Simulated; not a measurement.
# CH₅NSSi: one molecule under many settings, part 2 of 2

Gaussian basis; the settings change from run to run.

**6. r2SCAN50/def2-SVP**

This run has finite nuclei, D4 dispersion.

The input, in.yaml:

```yaml
crystal:
  periodic: [false, false, false]
  atoms:
    - {symbol: Si, position_ang: [0.272223, 1.260910, 0.234864]}
    - {symbol: N, position_ang: [-0.123493, -0.437507, 0.417553]}
    - {symbol: C, position_ang: [-0.239268, -1.343750, -0.574112]}
    - {symbol: S, position_ang: [-0.606972, -2.919445, -0.396069]}
    - {symbol: H, position_ang: [0.448429, 1.481772, -1.218306]}
    - {symbol: H, position_ang: [-0.829770, 2.096006, 0.771777]}
    - {symbol: H, position_ang: [1.518396, 1.570888, 0.977207]}
    - {symbol: H, position_ang: [-0.293004, -0.836969, 1.333961]}
    - {symbol: H, position_ang: [-0.058043, -0.918205, -1.563874]}
basis:
  gaussian: {orbitals: def2-SVP, nuclear_model: gaussian}
hamiltonian: {xc: {name: r2SCAN50}, dispersion: d4}
output: {forces: true}
```

On the command line:

```sh
dft run in.yaml --threads 2 --pin off --events-out ev --progress --plain --max-ram 4352MiB
```

Standard output, cut to the lines that bear on the results:

```text
Functional definition: r2SCAN50
  name "r2SCAN50"
  cite "Bursch, Neugebauer, Ehlert & Grimme, J. Chem. Phys. 156, 134105 (2022) doi:10.1063/5.0086040"
  cite "Furness, Kaplan, Ning, Perdew & Sun, J. Phys. Chem. Lett. 11, 8208 (2020) doi:10.1021/acs.jpclett.0c02405"
  cite "Furness, Kaplan, Ning, Perdew & Sun, J. Phys. Chem. Lett. 11, 9248 (2020) doi:10.1021/acs.jpclett.0c03077"
  parent r2scan
[...]
870 factors; integrals over basis functions are off by at most 1.4e-3 eV
[...]
mean field -21309.80681908 eV, -783.1209562952 hartree, gradient 4.8e-5 eV, S^2 0.000000; 0 other end points of the search recorded, 0 dependent functions left out
[...]
reference -21309.80682448 eV, -783.1209564936 hartree; 24, 24 occupied and 65, 65 virtual orbitals, 870 factors
Total energy: -21309.86937612 eV, -783.1232552243 hartree
Atom 0 at     0.272223     1.260910     0.234864 Å, force     0.024117     0.128029     0.046719 eV/Å
Atom 1 at    -0.123493    -0.437507     0.417553 Å, force    -0.063938    -0.340544    -0.137091 eV/Å
Atom 2 at    -0.239268    -1.343750    -0.574112 Å, force    -0.055402    -0.109536     0.325785 eV/Å
Atom 3 at    -0.606972    -2.919445    -0.396069 Å, force     0.076704     0.327063    -0.035518 eV/Å
Atom 4 at     0.448429     1.481772    -1.218306 Å, force    -0.010810    -0.014074     0.095048 eV/Å
Atom 5 at    -0.829770     2.096006     0.771777 Å, force     0.083727    -0.039178    -0.043549 eV/Å
Atom 6 at     1.518396     1.570888     0.977207 Å, force    -0.084072    -0.001499    -0.059081 eV/Å
Atom 7 at    -0.293004    -0.836969     1.333961 Å, force     0.027813     0.060925    -0.156410 eV/Å
Atom 8 at    -0.058043    -0.918205    -1.563874 Å, force     0.001861    -0.011187    -0.035903 eV/Å
Dipole moment:     0.161148     0.785711     0.165038 e Å
```

Wall time 3.3 s (2 threads of Arm Neoverse V2, shared host).

Largest force 0.373 eV/Å, dipole 3.93 D.

**7. r2SCANh/def2-SVP**

Set apart from the defaults: high accuracy.

in.yaml: that of step 6 with these lines changed.

```diff
@@ -13,4 +13,4 @@
 basis:
-  gaussian: {orbitals: def2-SVP, nuclear_model: gaussian}
-hamiltonian: {xc: {name: r2SCAN50}, dispersion: d4}
-output: {forces: true}
+  gaussian: {orbitals: def2-SVP}
+hamiltonian: {xc: {name: r2SCANh}}
+accuracy: high
```

The command is unchanged.

Standard output, cut to the lines that bear on the results:

```text
Functional definition: r2SCANh
  name "r2SCANh"
  cite "Bursch, Neugebauer, Ehlert & Grimme, J. Chem. Phys. 156, 134105 (2022) doi:10.1063/5.0086040"
  cite "Furness, Kaplan, Ning, Perdew & Sun, J. Phys. Chem. Lett. 11, 8208 (2020) doi:10.1021/acs.jpclett.0c02405"
  cite "Furness, Kaplan, Ning, Perdew & Sun, J. Phys. Chem. Lett. 11, 9248 (2020) doi:10.1021/acs.jpclett.0c03077"
  parent r2scan
[...]
2015 factors; integrals over basis functions are off by at most 3.9e-9 eV
[...]
mean field -21310.68047079 eV, -783.1530624036 hartree, gradient 2.0e-8 eV, S^2 0.000000; 0 other end points of the search recorded, 0 dependent functions left out
reference -21310.68047146 eV, -783.1530624280 hartree; 24, 24 occupied and 65, 65 virtual orbitals, 2015 factors
Total energy: -21310.68047146 eV, -783.1530624280 hartree
```

Wall time 7.5 s (2 threads of Arm Neoverse V2, shared host); peak memory 0.36 GiB.

**8. r2SCAN50/cc-pVTZ-DK**

Options: D3(BJ) with three-body dispersion.

in.yaml: that of step 7 with these lines changed.

```diff
@@ -13,4 +13,4 @@
 basis:
-  gaussian: {orbitals: def2-SVP}
-hamiltonian: {xc: {name: r2SCANh}}
-accuracy: high
+  gaussian: {orbitals: cc-pVTZ-DK}
+hamiltonian: {xc: {name: r2SCAN50}, dispersion: d3bjatm}
+output: {forces: true}
```

Same command.

Standard output, cut to the lines that bear on the results:

```text
Functional definition: r2SCAN50
  name "r2SCAN50"
  cite "Bursch, Neugebauer, Ehlert & Grimme, J. Chem. Phys. 156, 134105 (2022) doi:10.1063/5.0086040"
  cite "Furness, Kaplan, Ning, Perdew & Sun, J. Phys. Chem. Lett. 11, 8208 (2020) doi:10.1021/acs.jpclett.0c02405"
  cite "Furness, Kaplan, Ning, Perdew & Sun, J. Phys. Chem. Lett. 11, 9248 (2020) doi:10.1021/acs.jpclett.0c03077"
  parent r2scan
[...]
1346 factors; their error is unknown
[...]
mean field -21366.52693422 eV, -785.2053820806 hartree, gradient 2.8e-5 eV, S^2 0.000000; 0 other end points of the search recorded, 0 dependent functions left out
[...]
reference -21366.52694129 eV, -785.2053823403 hartree; 24, 24 occupied and 174, 174 virtual orbitals, 1346 factors
Total energy: -21366.60116520 eV, -785.2081100185 hartree
Relativity: scalar
Atom 0 at     0.272223     1.260910     0.234864 Å, force    -0.017274    -0.072367     0.007441 eV/Å
Atom 1 at    -0.123493    -0.437507     0.417553 Å, force    -0.078402    -0.361859    -0.026263 eV/Å
Atom 2 at    -0.239268    -1.343750    -0.574112 Å, force     0.040872     0.264652     0.179802 eV/Å
Atom 3 at    -0.606972    -2.919445    -0.396069 Å, force     0.081068     0.345546    -0.038310 eV/Å
Atom 4 at     0.448429     1.481772    -1.218306 Å, force    -0.023975    -0.036505     0.188388 eV/Å
Atom 5 at    -0.829770     2.096006     0.771777 Å, force     0.148555    -0.118782    -0.073520 eV/Å
Atom 6 at     1.518396     1.570888     0.977207 Å, force    -0.170524    -0.047272    -0.102279 eV/Å
Atom 7 at    -0.293004    -0.836969     1.333961 Å, force     0.082088     0.184297    -0.461441 eV/Å
Atom 8 at    -0.058043    -0.918205    -1.563874 Å, force    -0.062409    -0.157710     0.326183 eV/Å
Dipole moment:     0.165132     0.807387     0.174779 e Å
```

It took 8.5 s on 2 threads of Arm Neoverse V2, shared host; peak memory 0.51 GiB.

Largest force 0.504 eV/Å, dipole 4.05 D.

**9. r2SCANh/pcseg-2**

Options: D3(BJ) dispersion.

in.yaml: that of step 8 with these lines changed.

```diff
@@ -13,4 +13,3 @@
 basis:
-  gaussian: {orbitals: cc-pVTZ-DK}
-hamiltonian: {xc: {name: r2SCAN50}, dispersion: d3bjatm}
-output: {forces: true}
+  gaussian: {orbitals: pcseg-2}
+hamiltonian: {xc: {name: r2SCANh}, dispersion: d3bj}
```

Launched as before.

Standard output, cut to the lines that bear on the results:

```text
Warning: the engine holds no damping parameters fitted to this dispersion correction and functional, so the run takes those fitted to r2scanh beside the three-body term, which d3bj leaves out (hamiltonian.dispersion, under Limitations)
Functional definition: r2SCANh
  name "r2SCANh"
  cite "Bursch, Neugebauer, Ehlert & Grimme, J. Chem. Phys. 156, 134105 (2022) doi:10.1063/5.0086040"
  cite "Furness, Kaplan, Ning, Perdew & Sun, J. Phys. Chem. Lett. 11, 8208 (2020) doi:10.1021/acs.jpclett.0c02405"
  cite "Furness, Kaplan, Ning, Perdew & Sun, J. Phys. Chem. Lett. 11, 9248 (2020) doi:10.1021/acs.jpclett.0c03077"
  parent r2scan
[...]
1080 factors; their error is unknown
[...]
mean field -21320.38665871 eV, -783.5097582304 hartree, gradient 2.7e-5 eV, S^2 0.000000; 0 other end points of the search recorded, 0 dependent functions left out
reference -21320.38667342 eV, -783.5097587712 hartree; 24, 24 occupied and 174, 174 virtual orbitals, 1080 factors
Total energy: -21320.44698134 eV, -783.5119750464 hartree
```

It took 6.5 s on 2 threads of Arm Neoverse V2, shared host; peak memory 0.44 GiB.

**10. SVWN5/cc-pVTZ**

Options: charge +1, multiplicity 2, the search for lower states set to light.

in.yaml: that of step 9 with these lines changed.

```diff
@@ -13,3 +13,7 @@
 basis:
-  gaussian: {orbitals: pcseg-2}
-hamiltonian: {xc: {name: r2SCANh}, dispersion: d3bj}
+  gaussian: {orbitals: cc-pVTZ}
+total_charge: 1
+magnetization: {spin_polarized: true, initial_magnetization: 1}
+hamiltonian: {xc: {name: SVWN5}}
+scf: {lower_state_search: light}
+output: {forces: true}
```

Same command.

Standard output, cut to the lines that bear on the results:

```text
Functional definition: SVWN5
  name "SVWN5"
  cite "Dirac, Proc. Camb. Phil. Soc. 26, 376 (1930) doi:10.1017/S0305004100016108"
  cite "Slater, Phys. Rev. 81, 385 (1951) doi:10.1103/PhysRev.81.385"
  cite "Vosko, Wilk & Nusair, Can. J. Phys. 58, 1200 (1980) doi:10.1139/p80-159"
[...]
1182 factors; their error is unknown
[...]
mean field -21223.63119532 eV, -779.9540605340 hartree, gradient 4.9e-6 eV, S^2 0.753499; 5 other end points of the search recorded, 0 dependent functions left out
[...]
reference -21223.63123540 eV, -779.9540620070 hartree; 24, 23 occupied and 174, 175 virtual orbitals, 1182 factors
Total energy: -21223.63123540 eV, -779.9540620070 hartree
Atom 0 at     0.272223     1.260910     0.234864 Å, force     0.365952     1.615388    -0.059265 eV/Å
Atom 1 at    -0.123493    -0.437507     0.417553 Å, force    -0.362246    -2.223604    -1.537905 eV/Å
Atom 2 at    -0.239268    -1.343750    -0.574112 Å, force     0.348652     2.249763     1.743796 eV/Å
Atom 3 at    -0.606972    -2.919445    -0.396069 Å, force    -0.176831    -0.858714    -0.169964 eV/Å
Atom 4 at     0.448429     1.481772    -1.218306 Å, force    -0.033964    -0.255529    -0.259532 eV/Å
Atom 5 at    -0.829770     2.096006     0.771777 Å, force    -0.228079    -0.158923     0.078978 eV/Å
Atom 6 at     1.518396     1.570888     0.977207 Å, force     0.122847    -0.237371     0.108985 eV/Å
Atom 7 at    -0.293004    -0.836969     1.333961 Å, force    -0.062011     0.004879     0.726487 eV/Å
Atom 8 at    -0.058043    -0.918205    -1.563874 Å, force     0.025682    -0.135889    -0.631581 eV/Å
Dipole moment:    -0.044606    -0.191976     0.018910 e Å
```

Run time: 8.5 s. Hardware: 2 threads of Arm Neoverse V2, shared host; peak memory 0.54 GiB.

Largest force 2.868 eV/Å, ⟨S²⟩ 0.753.

**11. All runs side by side**

```tsv
level	charge	multiplicity	geometry	functions	energy (eV)	time
wPBEh/6-31G*	0	1	shaken	78	-21308.687	2.9 s
r2SCAN50/x2c-TZVPPall	1	2	relaxed	216	-21358.048	34 s
RPA/def2-TZVP	0	1	shaken	166	-21298.519	4.1 s
B2GP-PLYP/def2-mTZVP	0	3	shaken	97	-21291.375	37 s
r2SCAN50/def2-SVP	0	1	relaxed	89	-21309.869	3.3 s
r2SCANh/def2-SVP	0	1	relaxed	89	-21310.680	7.5 s
r2SCAN50/cc-pVTZ-DK	0	1	relaxed	198	-21366.601	8.5 s
r2SCANh/pcseg-2	0	1	relaxed	198	-21320.447	6.5 s
SVWN5/cc-pVTZ	1	2	relaxed	198	-21223.631	8.5 s
```

**12. Results**

This closing draws on all 2 parts.

| quantity | value |
| --- | --- |
| runs | 9 |
| quickest | wPBEh/6-31G*, 2.9 s |
| slowest | B2GP-PLYP/def2-mTZVP, 37 s |
| spread of total energies, same state and geometry | 56.7 eV |
| dipole, same state and geometry | 3.93 to 4.05 D |

**Reading.** Run time spans a factor of 13, from wPBEh/6-31G* to B2GP-PLYP/def2-mTZVP. The jobs differ in tasks and options as well as level. Some of these runs are scalar-relativistic and others not, which shifts the totals of all-electron atoms past neon by eV; core potentials, where a basis has them, take the core out of the total altogether. At the PBE0-D4/def2-TZVP geometry and in the same state, runs without warnings or point charges leave forces up to 0.50 eV/Å (r2SCAN50/cc-pVTZ-DK), against 19.4 eV/Å where the atoms were moved.
